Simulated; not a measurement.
**SiAs+ (triplet): inputs that go wrong**

4 inputs are run for SiAs+ (triplet) as typed; the log has to tell whether the result can be used and what must change.

The runs use an electronic-structure code, Gaussian basis; the settings change from run to run.

19 further runs of the same task are left out: 6 that didn't finish, 13 set aside as unsound or not needed. Runs told in other sessions of the task aren't counted.

### 1 The system

The geometry is a PBE0/def2-TZVP stationary point (not a proven minimum) of the parent state, kept for this charge and spin. No spin-orbit coupling is included. The filled d shell of As may be among the frozen orbitals whatever the setting's name suggests.

2 atoms, charge 1, spin multiplicity 3.

Atoms are counted from 1 here; the program's logs count them from 0.

Bond lengths: Si1–As2 2.454 Å.

Geometry (Å):

```xyz
2
charge 1, multiplicity 3
Si    0.0000    0.0000    0.0000
As    0.0000    0.0000    2.4536
```

### 2 Input 1

Contents of in.yaml:

```yaml
crystal:
  periodic: [false, false, false]
  atoms:
    - {symbol: Si, position_ang: [0.000000, 0.000000, 0.000000]}
    - {symbol: As, position_ang: [0.000000, 0.000000, 2.453600]}
basis:
  gaussian: {orbitals: def2-mTZVP, point_charges: [{charge: 0.50, position_ang: [3.354, -0.238, 0.314]}]}
total_charge: 1
magnetization: {spin_polarized: false, initial_magnetization: 2}
correlation: {method: sc_nevpt2, electrons: outside_noble_gas, active_space: {window: {electrons: 4, orbitals: 3}, states: [{multiplicity: 3, weights: [1, 0.5, 1, 0.5]}]}}
scf: {lower_state_search: off}
output: {forces: true}
```

On the command line:

```bash
> dft run in.yaml --threads 1 --pin off --events-out ev --progress --plain --max-ram 2393MiB
```

Standard output:

```text
Functional definition: HF
  name "HF"
  cite "Fock, Z. Phys. 61, 126 (1930) doi:10.1007/BF01340294"
  parent pbe
  exchange = exact_x
  correlation = 0
these checks for a lower state are left out or cut short: stability, starts, cluster_reference, orbital_swaps, neighbouring_geometries, increment
783 factors; integrals over basis functions are off by at most 1.9e-7 eV
mean field evaluation 1: about -68646.0411 eV, gradient 1.1e1 eV
mean field evaluation 2: about -68646.0417 eV, gradient 1.1e1 eV
mean field evaluation 4: about -68646.6244 eV, gradient 2.3e0 eV
mean field evaluation 8: about -68646.7481 eV, gradient 2.4e-1 eV
mean field -68646.75335537 eV, -2522.7216553693 hartree, gradient 2.6e-6 eV, S^2 2.000000; 0 other end points of the search recorded, 0 dependent functions left out
reference -68646.75335537 eV, -2522.7216553693 hartree; 24, 22 occupied and 34, 36 virtual orbitals, 783 factors
Error: 4 states are sought, and the space of determinants holds 3 states of this symmetry and spin
```

Wall time 0.93 s (1 thread of Arm Neoverse V1, shared host).

**Diagnosis.** The run stopped with an error. It says: «4 states are sought, and the space of determinants holds 3 states of this symmetry and spin». Cure: ask for fewer states or enlarge the space.

### 3 Input 2

Contents of in.yaml:

```yaml
crystal:
  periodic: [false, false, false]
  atoms:
    - {symbol: Si, position_ang: [0.000000, 0.000000, 0.000000]}
    - {symbol: As, position_ang: [0.000000, 0.000000, 2.453600]}
basis:
  gaussian: {orbitals: cc-pVDZ}
total_charge: 1
magnetization: {spin_polarized: false, initial_magnetization: 2}
correlation: {active_space: {window: {electrons: 4, orbitals: 4}, states: [{multiplicity: 3, weights: [1, 1]}], root: 5}}
```

Launched as before.

Standard output:

```text
Error: the active space averages no state 5, counted from zero
```

Run time: 0.03 s. Hardware: 1 thread of Arm Neoverse V1, shared host.

**Diagnosis.** The run was refused. The root asked for lies beyond the states averaged. Cure: average more states or name a lower root.

### 4 Input 3

Contents of in.yaml:

```yaml
crystal:
  periodic: [false, false, false]
  atoms:
    - {symbol: Si, position_ang: [0.000000, 0.000000, 0.000000]}
    - {symbol: As, position_ang: [0.000000, 0.000000, 2.453600]}
basis:
  gaussian: {orbitals: cc-pVDZ}
total_charge: 1
magnetization: {spin_polarized: false, initial_magnetization: 2}
hamiltonian: {xc: r2scan}
correlation: {method: fic_mrcisd_q, electrons: outside_noble_gas, active_space: {window: {electrons: 4, orbitals: 4}}}
```

Same command.

Standard output:

```text
Error: invalid value for `correlation.active_space`: it starts from restricted Hartree–Fock orbitals; set hamiltonian.xc: hf without magnetization.spin_polarized
```

Run time: 0.03 s. Hardware: 1 thread of Arm Neoverse V1, shared host.

**Diagnosis.** The run was refused. An active space is asked on a functional's orbitals. Fix: start from Hartree-Fock.

### 5 Input 4

Contents of in.yaml:

```yaml
crystal:
  periodic: [false, false, false]
  atoms:
    - {symbol: Si, position_ang: [0.000000, 0.000000, 0.000000]}
    - {symbol: As, position_ang: [0.000000, 0.000000, 2.453600]}
basis:
  gaussian: {orbitals: cc-pVDZ}
total_charge: 1
magnetization: {spin_polarized: false, initial_magnetization: 2}
correlation: {method: sc_nevpt2, electrons: valence, active_space: {window: {electrons: 4, orbitals: 4}, places: [1, 2]}}
accuracy: high
```

Same command.

Standard output:

```text
Error: invalid value for `correlation.active_space`: name one of window, places and ras
```

It took 0.03 s on 1 thread of Arm Neoverse V1, shared host.

What is wrong: The run was refused. The active space is defined twice. To mend it, keep one definition.

### 6 How the runs ended

```csv
input,level,ended,cause,time
1,"NEVPT2(4,3)/def2-mTZVP",stopped by an error,"4 states are sought, and the space of determinants holds 3 states of this symmetry and spin",0.93 s
2,"CASSCF(4,4)/cc-pVDZ",refused,the root asked for lies beyond the states averaged,0.03 s
3,"MRCISD+Q(4,4)/cc-pVDZ",refused,an active space is asked on a functional's orbitals,0.03 s
4,"NEVPT2(4,4)/cc-pVDZ",refused,the active space is defined twice,0.03 s
```

1 stopped by an error, 3 refused.
